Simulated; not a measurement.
# CH₄BBrO: taking an electron away

How much energy removes an electron from CH₄BBrO at fixed geometry? The cation is run at each level and the neutral's energy taken from earlier runs.

The runs use an electronic-structure code, Gaussian basis; unrestricted cation, the program's frozen cores in correlated methods.

The runs, in order: UKS PBE-D4/def2-TZVPP; UKS r2SCAN-D4/def2-TZVPP; UKS PBE0-D4/def2-TZVPP; UKS B3LYP-D4/def2-TZVPP; UKS wB97X-V/def2-TZVPP; UKS wB97M-V/def2-TZVPP; UKS B2PLYP/def2-TZVPP; UHF-CCSD(T)/def2-TZVPP; UHF-MP2/def2-QZVPP; extrapolation to the limit; then −ε(HOMO) from the neutral's earlier runs with LDA (SPW92), PBE-D4, revPBE-D4, BLYP-D4, r2SCAN-D4, B97M-V, PBE0-D4, B3LYP-D4, r2SCANh-D4, r2SCAN0-D4, HSE06-D4, BHLYP-D4, CAM-B3LYP-D4, LC-ωPBE, ωB97X-V, ωB97M-V.

## 1. The geometry

The geometry comes from an earlier relaxation with PBE0-D4 in a triple-zeta def2 set; it is a stationary point, not always the lowest conformer.

SMILES `COBBr`, 8 atoms, charge 0, spin multiplicity 1.

Atoms are counted from 1 here; the program's logs count them from 0.

Bond lengths: C1–O2 1.417 Å, C1–H5 1.091 Å, C1–H6 1.093 Å, C1–H7 1.091 Å, O2–B3 1.331 Å, B3–Br4 1.919 Å, B3–H8 1.195 Å. Angles: O2–C1–H5 108.6°, O2–C1–H6 111.4°, O2–C1–H7 108.5°, H5–C1–H6 109.6°, H5–C1–H7 109.0°, H6–C1–H7 109.6°, C1–O2–B3 121.9°, O2–B3–Br4 118.2°, O2–B3–H8 123.2°, Br4–B3–H8 118.6°.

## 2. Cation, UKS PBE-D4/def2-TZVPP

in.yaml reads:

```yaml
crystal:
  periodic: [false, false, false]
  atoms:
    - {symbol: C, position_ang: [0.352647, 1.071593, 0.178455]}
    - {symbol: O, position_ang: [0.235441, -0.080788, -0.638582]}
    - {symbol: B, position_ang: [-0.362767, -1.188996, -0.208563]}
    - {symbol: Br, position_ang: [-0.463016, -2.687398, -1.403472]}
    - {symbol: H, position_ang: [-0.149417, 1.902467, -0.319030]}
    - {symbol: H, position_ang: [-0.093317, 0.909431, 1.162744]}
    - {symbol: H, position_ang: [1.410912, 1.311091, 0.290415]}
    - {symbol: H, position_ang: [-0.838482, -1.294498, 0.882232]}
basis:
  gaussian: {orbitals: def2-TZVPP}
total_charge: 1
magnetization: {spin_polarized: true, initial_magnetization: 1}
hamiltonian: {xc: pbe, dispersion: d4}
```

Run with:

```console
$ dft run in.yaml --threads 2 --pin off --events-out ev --progress --plain --max-ram 32768MiB --backend cpu
```

What it wrote:

```text
Functional definition: PBE
  name "PBE"
  cite "Perdew, Burke & Ernzerhof, Phys. Rev. Lett. 77, 3865 (1996) doi:10.1103/PhysRevLett.77.3865"
  parent pbe
  parameter kappa = 0.804
  parameter beta = 0.06672455060314922
  exchange = pbe_x(kappa = kappa, mu = beta*pi^2/3)
  correlation = pbe_c(beta = beta)
1112 factors; their error is unknown
mean field evaluation 1: about -73826.0968 eV, gradient 7.3e1 eV
mean field evaluation 2: about -73569.3231 eV, gradient 2.0e2 eV
mean field evaluation 4: about -73838.3426 eV, gradient 5.2e1 eV
mean field evaluation 8: about -73848.8909 eV, gradient 9.5e0 eV
mean field evaluation 16: about -73849.6226 eV, gradient 6.1e-1 eV
mean field evaluation 32: about -73849.5597 eV, gradient 2.4e-1 eV
mean field evaluation 64: about -73848.7806 eV, gradient 3.0e0 eV
mean field evaluation 96: about -73848.3284 eV, gradient 2.7e0 eV
mean field -73849.62850922 eV, -2713.9237906379 hartree, gradient 2.6e-6 eV, S^2 0.752753; 16 other end points of the search recorded, 0 dependent functions left out
reference -73849.62854598 eV, -2713.9237919888 hartree; 29, 28 occupied and 168, 169 virtual orbitals, 1112 factors
Total energy: -73849.74393396 eV, -2713.9280324188 hartree
```

It took 43 s on 2 threads, shared host; peak memory 0.54 GiB.

Less the neutral's -73860.0087 eV (earlier run), this gives 10.265 eV. ⟨S²⟩ = 0.753.

## 3. Cation, UKS r2SCAN-D4/def2-TZVPP

Edit in.yaml of step 2 so:

```diff
@@ -15,2 +15,2 @@
 magnetization: {spin_polarized: true, initial_magnetization: 1}
-hamiltonian: {xc: pbe, dispersion: d4}
+hamiltonian: {xc: r2scan, dispersion: d4}
```

The command is unchanged.

What it wrote:

```text
Functional definition: r2SCAN
  name "r2SCAN"
  cite "Furness, Kaplan, Ning, Perdew & Sun, J. Phys. Chem. Lett. 11, 8208 (2020) doi:10.1021/acs.jpclett.0c02405"
  cite "Furness, Kaplan, Ning, Perdew & Sun, J. Phys. Chem. Lett. 11, 9248 (2020) doi:10.1021/acs.jpclett.0c03077"
  parent r2scan
  parameter k0 = 0.174
  parameter k1 = 0.065
  parameter a1 = 4.9479
  exchange = r2scan_x(k0 = k0, k1 = k1, a1 = a1)
  correlation = r2scan_c
1112 factors; their error is unknown
mean field evaluation 1: about -73843.4736 eV, gradient 6.5e1 eV
mean field evaluation 2: about -73681.9646 eV, gradient 1.7e2 eV
mean field evaluation 4: about -73858.9863 eV, gradient 2.6e1 eV
mean field evaluation 8: about -73862.1892 eV, gradient 3.3e0 eV
mean field evaluation 16: about -73862.2885 eV, gradient 9.9e-1 eV
mean field evaluation 32: about -73861.9206 eV, gradient 6.6e0 eV
mean field evaluation 64: about -73860.9575 eV, gradient 2.9e0 eV
mean field -73862.28133377 eV, -2714.3887733635 hartree, gradient 7.8e-6 eV, S^2 0.756384; 8 other end points of the search recorded, 0 dependent functions left out
reference -73862.28134693 eV, -2714.3887738470 hartree; 29, 28 occupied and 168, 169 virtual orbitals, 1112 factors
Total energy: -73862.30942524 eV, -2714.3898057061 hartree
```

It took 51 s on 2 threads, shared host; peak memory 0.59 GiB.

Less the neutral's -73872.7674 eV (earlier run), this gives 10.458 eV. ⟨S²⟩ = 0.756.

## 4. Cation, UKS PBE0-D4/def2-TZVPP

Edit in.yaml of step 3 so:

```diff
@@ -15,2 +15,2 @@
 magnetization: {spin_polarized: true, initial_magnetization: 1}
-hamiltonian: {xc: r2scan, dispersion: d4}
+hamiltonian: {xc: pbe0, dispersion: d4}
```

The command is unchanged.

What it wrote:

```text
Functional definition: PBE0
  name "PBE0"
  cite "Adamo & Barone, J. Chem. Phys. 110, 6158 (1999) doi:10.1063/1.478522"
  cite "Perdew, Burke & Ernzerhof, Phys. Rev. Lett. 77, 3865 (1996) doi:10.1103/PhysRevLett.77.3865"
  parent pbe
  parameter a = 0.25
  parameter kappa = 0.804
  parameter beta = 0.06672455060314922
  exchange = (1 - a)*pbe_x(kappa = kappa, mu = beta*pi^2/3) + a*exact_x
  correlation = pbe_c(beta = beta)
1149 factors; their error is unknown
mean field evaluation 1: about -73837.2083 eV, gradient 5.8e1 eV
mean field evaluation 2: about -73753.6824 eV, gradient 1.4e2 eV
mean field evaluation 4: about -73851.0346 eV, gradient 1.2e1 eV
mean field evaluation 8: about -73851.6512 eV, gradient 1.3e-1 eV
mean field evaluation 16: about -73852.0883 eV, gradient 2.0e-3 eV
mean field evaluation 32: about -73852.0948 eV, gradient 7.3e-4 eV
mean field evaluation 64: about -73852.0879 eV, gradient 1.0e-1 eV
mean field -73852.09478054 eV, -2714.0144244372 hartree, gradient 6.5e-6 eV, S^2 0.755454; 7 other end points of the search recorded, 0 dependent functions left out
reference -73852.09480825 eV, -2714.0144254555 hartree; 29, 28 occupied and 168, 169 virtual orbitals, 1149 factors
Total energy: -73852.19187637 eV, -2714.0179926431 hartree
```

Run time: 58 s. Hardware: 2 threads, shared host; peak memory 0.87 GiB.

Less the neutral's -73862.7950 eV (earlier run), this gives 10.603 eV. ⟨S²⟩ = 0.755.

## 5. Cation, UKS B3LYP-D4/def2-TZVPP

Edit in.yaml of step 4 so:

```diff
@@ -15,2 +15,2 @@
 magnetization: {spin_polarized: true, initial_magnetization: 1}
-hamiltonian: {xc: pbe0, dispersion: d4}
+hamiltonian: {xc: {name: B3LYP}, dispersion: d4}
```

Launched as before.

What it wrote:

```text
Functional definition: B3LYP
  name "B3LYP"
  cite "Stephens, Devlin, Chabalowski & Frisch, J. Phys. Chem. 98, 11623 (1994) doi:10.1021/j100096a001"
  cite "Becke, Phys. Rev. A 38, 3098 (1988) doi:10.1103/PhysRevA.38.3098"
  cite "Lee, Yang & Parr, Phys. Rev. B 37, 785 (1988) doi:10.1103/PhysRevB.37.785"
  cite "Vosko, Wilk & Nusair, Can. J. Phys. 58, 1200 (1980) doi:10.1139/p80-159"
  parameter a0 = 0.2
  parameter ax = 0.72
  parameter ac = 0.81
  exchange = (1 - a0 - ax)*slater_x + ax*b88_x + a0*exact_x
  correlation = (1 - ac)*vwn_rpa_c + ac*lyp_c
1149 factors; their error is unknown
mean field evaluation 1: about -73848.7359 eV, gradient 6.3e1 eV
mean field evaluation 2: about -73727.5992 eV, gradient 1.5e2 eV
mean field evaluation 4: about -73864.3577 eV, gradient 1.6e1 eV
mean field evaluation 8: about -73865.4166 eV, gradient 2.3e-1 eV
mean field evaluation 16: about -73865.7601 eV, gradient 4.7e-3 eV
mean field evaluation 32: about -73865.7884 eV, gradient 7.4e-5 eV
mean field evaluation 64: about -73865.7235 eV, gradient 2.2e0 eV
mean field -73865.78843440 eV, -2714.5176569344 hartree, gradient 8.0e-6 eV, S^2 0.755697; 5 other end points of the search recorded, 0 dependent functions left out
reference -73865.78867070 eV, -2714.5176656183 hartree; 29, 28 occupied and 168, 169 virtual orbitals, 1149 factors
Total energy: -73865.97538358 eV, -2714.5245271902 hartree
```

Wall time 59 s (2 threads, shared host); peak memory 0.87 GiB.

Less the neutral's -73876.5778 eV (earlier run), this gives 10.602 eV. ⟨S²⟩ = 0.756.

## 6. Cation, UKS wB97X-V/def2-TZVPP

Edit in.yaml of step 5 so:

```diff
@@ -15,2 +15,2 @@
 magnetization: {spin_polarized: true, initial_magnetization: 1}
-hamiltonian: {xc: {name: B3LYP}, dispersion: d4}
+hamiltonian: {xc: {name: wB97X-V}}
```

Launched as before.

What it wrote:

```text
Functional definition: wB97X-V
  name "wB97X-V"
  cite "Mardirossian & Head-Gordon, Phys. Chem. Chem. Phys. 16, 9904 (2014) doi:10.1039/C3CP54374A"
  cite "Becke, J. Chem. Phys. 107, 8554 (1997) doi:10.1063/1.475007"
  cite "Vydrov & Van Voorhis, J. Chem. Phys. 133, 244103 (2010) doi:10.1063/1.3521275"
  parameter omega = 0.3/bohr
  parameter cx = 0.167
  parameter cx1 = 0.603
  parameter cx2 = 1.194
  parameter css0 = 0.556
  parameter css1 = -0.257
  parameter cos0 = 1.219
  parameter cos1 = -1.850
  parameter b = 6.0
  parameter c = 0.01
  exchange = spin_sum(e_x_unif_sr(omega)*poly(b97_u_x, 1 - cx, cx1, cx2)) + cx*exact_x_sr(omega) + exact_x_lr(omega)
  correlation = spin_sum(e_c_pw_same_spin*poly(b97_u_same, css0, css1))
      + integral(e_c_pw_opposite_spin*poly(b97_u_opposite, cos0, cos1)) + vv10(b, c)
1149 factors; their error is unknown
248 factors; integrals over basis functions are off by at most 3.5e-5 eV
mean field evaluation 1: about -73847.5611 eV, gradient 4.9e1 eV
mean field evaluation 2: about -73824.8091 eV, gradient 8.6e1 eV
mean field evaluation 4: about -73856.6731 eV, gradient 4.0e0 eV
mean field evaluation 8: about -73856.7700 eV, gradient 1.7e-1 eV
mean field evaluation 16: about -73857.0498 eV, gradient 7.3e-3 eV
mean field evaluation 32: about -73857.0498 eV, gradient 6.8e-5 eV
mean field -73857.04982733 eV, -2714.1965190479 hartree, gradient 2.2e-6 eV, S^2 0.753240; 4 other end points of the search recorded, 0 dependent functions left out
reference -73857.04982556 eV, -2714.1965189827 hartree; 29, 28 occupied and 168, 169 virtual orbitals, 1149 factors
Total energy: -73857.04982556 eV, -2714.1965189827 hartree
```

It took 66 s on 2 threads, shared host; peak memory 1.1 GiB.

Less the neutral's -73867.7527 eV (earlier run), this gives 10.703 eV. ⟨S²⟩ = 0.753.

## 7. Cation, UKS wB97M-V/def2-TZVPP

Edit in.yaml of step 6 so:

```diff
@@ -15,2 +15,2 @@
 magnetization: {spin_polarized: true, initial_magnetization: 1}
-hamiltonian: {xc: {name: wB97X-V}}
+hamiltonian: {xc: {name: wB97M-V}}
```

Same command.

What it wrote:

```text
Functional definition: wB97M-V
  name "wB97M-V"
  cite "Mardirossian & Head-Gordon, J. Chem. Phys. 144, 214110 (2016) doi:10.1063/1.4952647"
  cite "Becke, J. Chem. Phys. 107, 8554 (1997) doi:10.1063/1.475007"
  cite "Vydrov & Van Voorhis, J. Chem. Phys. 133, 244103 (2010) doi:10.1063/1.3521275"
  # Of w^i u^j: cxij and so on, Table III.
  parameter omega = 0.3/bohr
  parameter cx = 0.15
  parameter cx01 = 1.007
  parameter cx10 = 0.259
  parameter css00 = 0.443
  parameter css04 = -1.437
  parameter css10 = -4.535
  parameter css20 = -3.390
  parameter css43 = 4.278
  parameter cos00 = 1.000
  parameter cos10 = 1.358
  parameter cos20 = 2.924
  parameter cos21 = -8.812
  parameter cos60 = -1.390
  parameter cos61 = 9.142
  parameter b = 6.0
  parameter c = 0.01
  gx(w, u) = 1 - cx + cx01*u + cx10*w
  gss(w, u) = css00 + css04*u^4 + css10*w + css20*w^2 + css43*w^4*u^3
  gos(w, u) = cos00 + cos10*w + (cos20 + cos21*u)*w^2 + (cos60 + cos61*u)*w^6
  exchange = spin_sum(e_x_unif_sr(omega)*gx(b97_w, b97_u_x)) + cx*exact_x_sr(omega) + exact_x_lr(omega)
  correlation = spin_sum(e_c_pw_mod_same_spin*gss(b97_w, b97_u_same))
      + integral(e_c_pw_mod_opposite_spin*gos(b97_w_opposite, b97_u_opposite)) + vv10(b, c)
1144 factors; their error is unknown
248 factors; integrals over basis functions are off by at most 3.5e-5 eV
mean field evaluation 1: about -73849.3348 eV, gradient 5.0e1 eV
mean field evaluation 2: about -73825.6150 eV, gradient 8.7e1 eV
mean field evaluation 4: about -73858.8088 eV, gradient 4.3e0 eV
mean field evaluation 8: about -73858.9154 eV, gradient 1.6e-1 eV
mean field evaluation 16: about -73859.1625 eV, gradient 6.1e-3 eV
mean field evaluation 32: about -73859.1625 eV, gradient 6.3e-5 eV
mean field -73859.16254019 eV, -2714.2741598135 hartree, gradient 1.5e-6 eV, S^2 0.752856; 4 other end points of the search recorded, 0 dependent functions left out
reference -73859.16258624 eV, -2714.2741615060 hartree; 29, 28 occupied and 168, 169 virtual orbitals, 1144 factors
Total energy: -73859.16258624 eV, -2714.2741615060 hartree
```

Run time: 100 s. Hardware: 2 threads, shared host; peak memory 1.1 GiB.

Less the neutral's -73869.8039 eV (earlier run), this gives 10.641 eV. ⟨S²⟩ = 0.753.

(Part 1 of 2 ends here.)

Hardware for the timed runs behind this: 2 threads (processor not recorded), plus one NVIDIA H100 GPU for one of the runs. Some GPUs were shared, and the program was a development build.
